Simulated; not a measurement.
# MoP: a strain scan

Aim: for MoP, see how energy and stress answer to the strain pattern (0, 0, 1, 0, 0, 0).

Method: DFT PBEsol, scalar-relativistic, plane waves, PAW.

## 1. The structure to begin with

The structure is hexagonal, space group P-6m2 (No. 187). Conventional cell: a = 3.223 Å, b = 3.223 Å, c = 3.191 Å, α = 90.00°, β = 90.00°, γ = 120.00°. Mo (site symmetry -6m2) is surrounded by 6 P at 2.45 Å. Around P (site symmetry -6m2) lie 6 Mo at 2.45 Å.

As a file:

```cif
data_structure
_symmetry_space_group_name_H-M 'P 1'
_symmetry_Int_Tables_number 1
_cell_length_a 3.2230
_cell_length_b 3.2230
_cell_length_c 3.1910
_cell_angle_alpha 90.000
_cell_angle_beta 90.000
_cell_angle_gamma 120.000
_cell_volume 28.71
loop_
_atom_site_label
_atom_site_type_symbol
_atom_site_fract_x
_atom_site_fract_y
_atom_site_fract_z
_atom_site_occupancy
Mo1 Mo 0.00000 0.00000 0.00000 1
P1 P 0.33333 0.66667 0.50000 1
```

The structure comes from the Crystallography Open Database.

## 2. Probe: one point at the start

Input file input.yaml:

```yaml
crystal:
  lattice:
    - [3.2230000535, 0.0, 0.0]
    - [-1.6115000268, 2.7911999227, 0.0]
    - [0.0, 0.0, 3.191]
  atoms:
    - { symbol: Mo, position: [0.0, 0.0, 0.0] }
    - { symbol: P, position: [0.3333333333, 0.6666666667, 0.5] }
basis:
  ecutwfc: 420
kpoints:
  mp_grid: { grid: [6, 6, 6] }
hamiltonian:
  xc: pbesol
scf:
  occupations: { method: gaussian, width: 0.1 }
output:
  forces: true
  stress: true
  eigenvalues: true
```

Started as:

```console
dft run input.yaml --threads 1 --pin off --max-ram 2560MiB --backend cpu --events-out ev --progress --plain --runs-dir out
```

Standard output, cut to the lines that bear on the results:

```text
[...]
SCF converged after 6 iterations
Free energy (F): -5639.021634 eV
[...]
E sigma→0 (E₀):  -5639.019601 eV
Entropy (-TS):   -0.004065 eV (-2.032 meV/atom)
Fermi energy:    17.228044 eV
[...]
--- Forces (eV/Å), atoms counted from 1 ---
  atom   1  Mo    -0.00000000    -0.00000000     0.00000000
  atom   2  P     -0.00000000    -0.00000000     0.00000000
[...]
--- Stress (GPa, compression-positive) ---
       -3.101877      -0.000000       0.000000
       -0.000000      -3.101877       0.000000
        0.000000       0.000000      -4.413533
  P = ⅓ Tr σ = -3.5391 GPa (-35.391 kbar)
--- Band table (eV; the first three rows and the last of 28) ---
  k-point 0: bands = ["-43.9465", "-18.1306", "-17.9120", "-17.9120", "3.2331", "12.9344", "13.8517", "13.8517", "16.4591", "17.4328", "17.4328", "21.2945", "21.2945", "22.6502"]
[...]
```

Wall time 2.6 s (1 thread of Intel Xeon at 2.50GHz (Skylake/Cascade Lake), shared host); peak memory 0.31 GiB.

The cell is taken as given, not relaxed at this level.

## 3. Zero of the scan

Edit input.yaml of step 2 so:

```diff
@@ -11,3 +11,3 @@
 kpoints:
-  mp_grid: { grid: [6, 6, 6] }
+  mp_grid: { grid: [18, 18, 16] }
 hamiltonian:
@@ -15,3 +15,3 @@
 scf:
-  occupations: { method: gaussian, width: 0.1 }
+  occupations: { method: methfessel_paxton, width: 0.4 }
 output:
```

Started as:

```console
dft run input.yaml --threads 1 --pin off --max-ram 2560MiB --backend cpu --events-out ev --progress --plain --runs-dir out
```

Standard output, cut to the lines that bear on the results:

```text
Warning: RAYON_NUM_THREADS=1 ignored (pool sized by the plan → 1); use --threads N
[...]
Pseudopotentials: kind: paw
Pseudopotential: Mo, paw, valence charge 14, recommended cutoff 420 eV (normal), Mo.paw
Pseudopotential: P, paw, valence charge 5, recommended cutoff 420 eV (normal), P.paw
Functional definition: PBEsol
[...]
Crystal: 2 atoms, lattice volume = 28.706 Å³
Basis set: ecut = 420 eV, 551 PW (Γ), exchange–correlation on 48×48×48 points (8 copies of the dense FFT grid, shifted against one another)
Bands: 14, of which v1, the nominal top of the filled ones, is band 10 counted from 1 (9 counted from 0)
Symmetry: 12 space group operations
Space group: P-6m2 (ITA 187), of the structure as read, at distance tolerance 3.1e-5 Å
k-points: 333 of 5184 (time reversal used)
[...]
Free energy (F): -5639.031808 eV
[...]
E sigma→0 (E₀):  -5639.031811 eV
Entropy (-TS):   0.000013 eV (0.007 meV/atom)
Fermi energy:    17.145544 eV
Step filling:    the computed levels leave a gap of 0.0096 eV = 0.0 smearing widths at the electron count; against every level under it full and every level over it empty, smearing changes F+E_penalty+E_count by -0.391 meV and its σ→0 estimate by -0.395 meV
[...]
--- Forces (eV/Å), atoms counted from 1 ---
  atom   1  Mo    -0.00000000    -0.00000000     0.00000000
  atom   2  P      0.00000000    -0.00000000     0.00000000
[...]
--- Stress (GPa, compression-positive) ---
       -3.365817      -0.000000       0.000000
       -0.000000      -3.365817       0.000000
        0.000000       0.000000      -4.478859
  P = ⅓ Tr σ = -3.7368 GPa (-37.368 kbar)
--- Band table (eV; the first three rows and the last of 333) ---
  k-point 0: bands = ["-43.9509", "-18.1302", "-17.9182", "-17.9182", "3.2329", "12.9345", "13.8488", "13.8488", "16.4572", "17.4309", "17.4309", "21.2935", "21.2935", "22.6495"]
[...]
```

Wall time 18 s (1 thread of Intel Xeon at 2.50GHz (Skylake/Cascade Lake), shared host); peak memory 0.46 GiB.

The reference gives a free energy of -5639.0318 eV, pressure -3.74 GPa, largest force 0.000 eV/Å and gap on the mesh none (metal).

## 4. Setting up a strain scan

The cell is strained by ε times the Voigt pattern (0, 0, 1, 0, 0, 0) (xx, yy, zz, yz, xz, xy; engineering shear), with fractional coordinates fixed (clamped ions). The stress on the pattern is the sum of the stress components weighted by it, tension positive.

## 5. ε = -0.0200

Edit input.yaml of step 3 so:

```diff
@@ -4,3 +4,3 @@
     - [-1.6115000268, 2.7911999227, 0.0]
-    - [0.0, 0.0, 3.191]
+    - [0.0, 0.0, 3.12718]
   atoms:
```

Started as:

```console
dft run input.yaml --threads 1 --pin off --max-ram 2560MiB --backend cpu --events-out ev --progress --plain --runs-dir out
```

Standard output, cut to the lines that bear on the results:

```text
Warning: RAYON_NUM_THREADS=1 ignored (pool sized by the plan → 1); use --threads N
[...]
Pseudopotentials: kind: paw
Pseudopotential: Mo, paw, valence charge 14, recommended cutoff 420 eV (normal), Mo.paw
Pseudopotential: P, paw, valence charge 5, recommended cutoff 420 eV (normal), P.paw
Functional definition: PBEsol
[...]
Crystal: 2 atoms, lattice volume = 28.132 Å³
Basis set: ecut = 420 eV, 551 PW (Γ), exchange–correlation on 48×48×48 points (8 copies of the dense FFT grid, shifted against one another)
Bands: 14, of which v1, the nominal top of the filled ones, is band 10 counted from 1 (9 counted from 0)
Symmetry: 12 space group operations
Space group: P-6m2 (ITA 187), of the structure as read, at distance tolerance 3.0e-5 Å
k-points: 333 of 5184 (time reversal used)
[...]
Free energy (F): -5639.029578 eV
[...]
E sigma→0 (E₀):  -5639.029346 eV
Entropy (-TS):   -0.000928 eV (-0.464 meV/atom)
Fermi energy:    17.540528 eV
Step filling:    the computed levels leave a gap of 0.0036 eV = 0.0 smearing widths at the electron count; against every level under it full and every level over it empty, smearing changes F+E_penalty+E_count by -1.078 meV and its σ→0 estimate by -0.846 meV
[...]
--- Forces (eV/Å), atoms counted from 1 ---
  atom   1  Mo    -0.00000000    -0.00000000     0.00000000
  atom   2  P      0.00000000    -0.00000000     0.00000000
[...]
--- Stress (GPa, compression-positive) ---
       -0.075085      -0.000000       0.000000
       -0.000000      -0.075085       0.000000
        0.000000       0.000000       5.922505
  P = ⅓ Tr σ = 1.9241 GPa (19.241 kbar)
--- Band table (eV; the first three rows and the last of 333) ---
  k-point 0: bands = ["-43.5113", "-17.6689", "-17.4976", "-17.4976", "3.5182", "13.2320", "14.0584", "14.0584", "17.1386", "17.8834", "17.8834", "21.8090", "21.8090", "22.9576"]
[...]
```

Wall time 19 s (1 thread of Intel Xeon at 2.50GHz (Skylake/Cascade Lake), shared host); peak memory 0.45 GiB.

## 6. ε = 0.0150

Edit input.yaml of step 5 so:

```diff
@@ -4,3 +4,3 @@
     - [-1.6115000268, 2.7911999227, 0.0]
-    - [0.0, 0.0, 3.12718]
+    - [0.0, 0.0, 3.238865]
   atoms:
```

Started as:

```console
dft run input.yaml --threads 1 --pin off --max-ram 2560MiB --backend cpu --events-out ev --progress --plain --runs-dir out
```

Standard output, cut to the lines that bear on the results:

```text
Warning: RAYON_NUM_THREADS=1 ignored (pool sized by the plan → 1); use --threads N
[...]
Pseudopotentials: kind: paw
Pseudopotential: Mo, paw, valence charge 14, recommended cutoff 420 eV (normal), Mo.paw
Pseudopotential: P, paw, valence charge 5, recommended cutoff 420 eV (normal), P.paw
Functional definition: PBEsol
[...]
Crystal: 2 atoms, lattice volume = 29.137 Å³
Basis set: ecut = 420 eV, 587 PW (Γ), exchange–correlation on 48×48×48 points (8 copies of the dense FFT grid, shifted against one another)
Bands: 14, of which v1, the nominal top of the filled ones, is band 10 counted from 1 (9 counted from 0)
Symmetry: 12 space group operations
Space group: P-6m2 (ITA 187), of the structure as read, at distance tolerance 3.1e-5 Å
k-points: 333 of 5184 (time reversal used)
[...]
SCF converged after 5 iterations
Stability not checked: this state was not tested for a lower state beside it, because cold or Methfessel-Paxton smearing, or corrected tetrahedra, fill the levels in a way that the test cannot read (fill_not_monotonic; see scf.lower_state_search)
Free energy (F): -5639.010164 eV
[...]
E sigma→0 (E₀):  -5639.010383 eV
Entropy (-TS):   0.000875 eV (0.438 meV/atom)
Fermi energy:    16.861062 eV
[...]
--- Forces (eV/Å), atoms counted from 1 ---
  atom   1  Mo    -0.00000000     0.00000000     0.00000000
  atom   2  P     -0.00000000     0.00000000     0.00000000
[...]
--- Stress (GPa, compression-positive) ---
       -5.534594       0.000000       0.000000
        0.000000      -5.534594       0.000000
        0.000000       0.000000     -11.520012
  P = ⅓ Tr σ = -7.5297 GPa (-75.297 kbar)
--- Band table (eV; the first three rows and the last of 333) ---
  k-point 0: bands = ["-44.2701", "-18.4625", "-18.2242", "-18.2242", "3.0260", "12.7152", "13.6953", "13.6953", "15.9707", "17.1084", "17.1084", "20.9183", "20.9183", "22.4141"]
[...]
```

Run time: 19 s. Hardware: 1 thread of Intel Xeon at 2.50GHz (Skylake/Cascade Lake), shared host; peak memory 0.46 GiB.

## 7. Point ε = -0.0100

Edit input.yaml of step 6 so:

```diff
@@ -4,3 +4,3 @@
     - [-1.6115000268, 2.7911999227, 0.0]
-    - [0.0, 0.0, 3.238865]
+    - [0.0, 0.0, 3.15909]
   atoms:
```

Started as:

```console
dft run input.yaml --threads 1 --pin off --max-ram 2560MiB --backend cpu --events-out ev --progress --plain --runs-dir out
```

Standard output, cut to the lines that bear on the results:

```text
[...]
SCF converged after 5 iterations
Stability not checked: this state was not tested for a lower state beside it, because cold or Methfessel-Paxton smearing, or corrected tetrahedra, fill the levels in a way that the test cannot read (fill_not_monotonic; see scf.lower_state_search)
Free energy (F): -5639.035353 eV
[...]
E sigma→0 (E₀):  -5639.035234 eV
Entropy (-TS):   -0.000477 eV (-0.238 meV/atom)
Fermi energy:    17.340649 eV
[...]
--- Forces (eV/Å), atoms counted from 1 ---
  atom   1  Mo    -0.00000000    -0.00000000     0.00000000
  atom   2  P      0.00000000    -0.00000000     0.00000000
[...]
--- Stress (GPa, compression-positive) ---
       -1.781603      -0.000000       0.000000
       -0.000000      -1.781603       0.000000
        0.000000       0.000000       0.573199
  P = ⅓ Tr σ = -0.9967 GPa (-9.967 kbar)
--- Band table (eV; the first three rows and the last of 333) ---
  k-point 0: bands = ["-43.7331", "-17.9022", "-17.7098", "-17.7098", "3.3742", "13.0825", "13.9529", "13.9529", "16.7930", "17.6538", "17.6538", "21.5491", "21.5491", "22.8041"]
[...]
```

Wall time 18 s (1 thread of Intel Xeon at 2.50GHz (Skylake/Cascade Lake), shared host); peak memory 0.46 GiB.

## 8. Point ε = 0.0050

Edit input.yaml of step 7 so:

```diff
@@ -4,3 +4,3 @@
     - [-1.6115000268, 2.7911999227, 0.0]
-    - [0.0, 0.0, 3.15909]
+    - [0.0, 0.0, 3.206955]
   atoms:
```

Started as:

```console
dft run input.yaml --threads 1 --pin off --max-ram 2560MiB --backend cpu --events-out ev --progress --plain --runs-dir out
```

Standard output, cut to the lines that bear on the results:

```text
Warning: RAYON_NUM_THREADS=1 ignored (pool sized by the plan → 1); use --threads N
[...]
Pseudopotentials: kind: paw
Pseudopotential: Mo, paw, valence charge 14, recommended cutoff 420 eV (normal), Mo.paw
Pseudopotential: P, paw, valence charge 5, recommended cutoff 420 eV (normal), P.paw
Functional definition: PBEsol
[...]
Crystal: 2 atoms, lattice volume = 28.850 Å³
Basis set: ecut = 420 eV, 551 PW (Γ), exchange–correlation on 48×48×48 points (8 copies of the dense FFT grid, shifted against one another)
Bands: 14, of which v1, the nominal top of the filled ones, is band 10 counted from 1 (9 counted from 0)
Symmetry: 12 space group operations
Space group: P-6m2 (ITA 187), of the structure as read, at distance tolerance 3.1e-5 Å
k-points: 333 of 5184 (time reversal used)
[...]
Free energy (F): -5639.026707 eV
[...]
E sigma→0 (E₀):  -5639.026777 eV
Entropy (-TS):   0.000280 eV (0.140 meV/atom)
Fermi energy:    17.049664 eV
Step filling:    the computed levels leave a gap of 0.0098 eV = 0.0 smearing widths at the electron count; against every level under it full and every level over it empty, smearing changes F+E_penalty+E_count by -0.173 meV and its σ→0 estimate by -0.242 meV
[...]
--- Forces (eV/Å), atoms counted from 1 ---
  atom   1  Mo    -0.00000000    -0.00000000     0.00000000
  atom   2  P     -0.00000000    -0.00000000     0.00000000
[...]
--- Stress (GPa, compression-positive) ---
       -4.115384      -0.000000       0.000000
        0.000000      -4.115384       0.000000
        0.000000       0.000000      -6.896084
  P = ⅓ Tr σ = -5.0423 GPa (-50.423 kbar)
--- Band table (eV; the first three rows and the last of 333) ---
  k-point 0: bands = ["-44.0583", "-18.2422", "-18.0211", "-18.0211", "3.1633", "12.8611", "13.7973", "13.7973", "16.2928", "17.3218", "17.3218", "21.1674", "21.1674", "22.5716"]
[...]
```

It took 17 s on 1 thread of Intel Xeon at 2.50GHz (Skylake/Cascade Lake), shared host; peak memory 0.46 GiB.

[end of part 1 of 2]
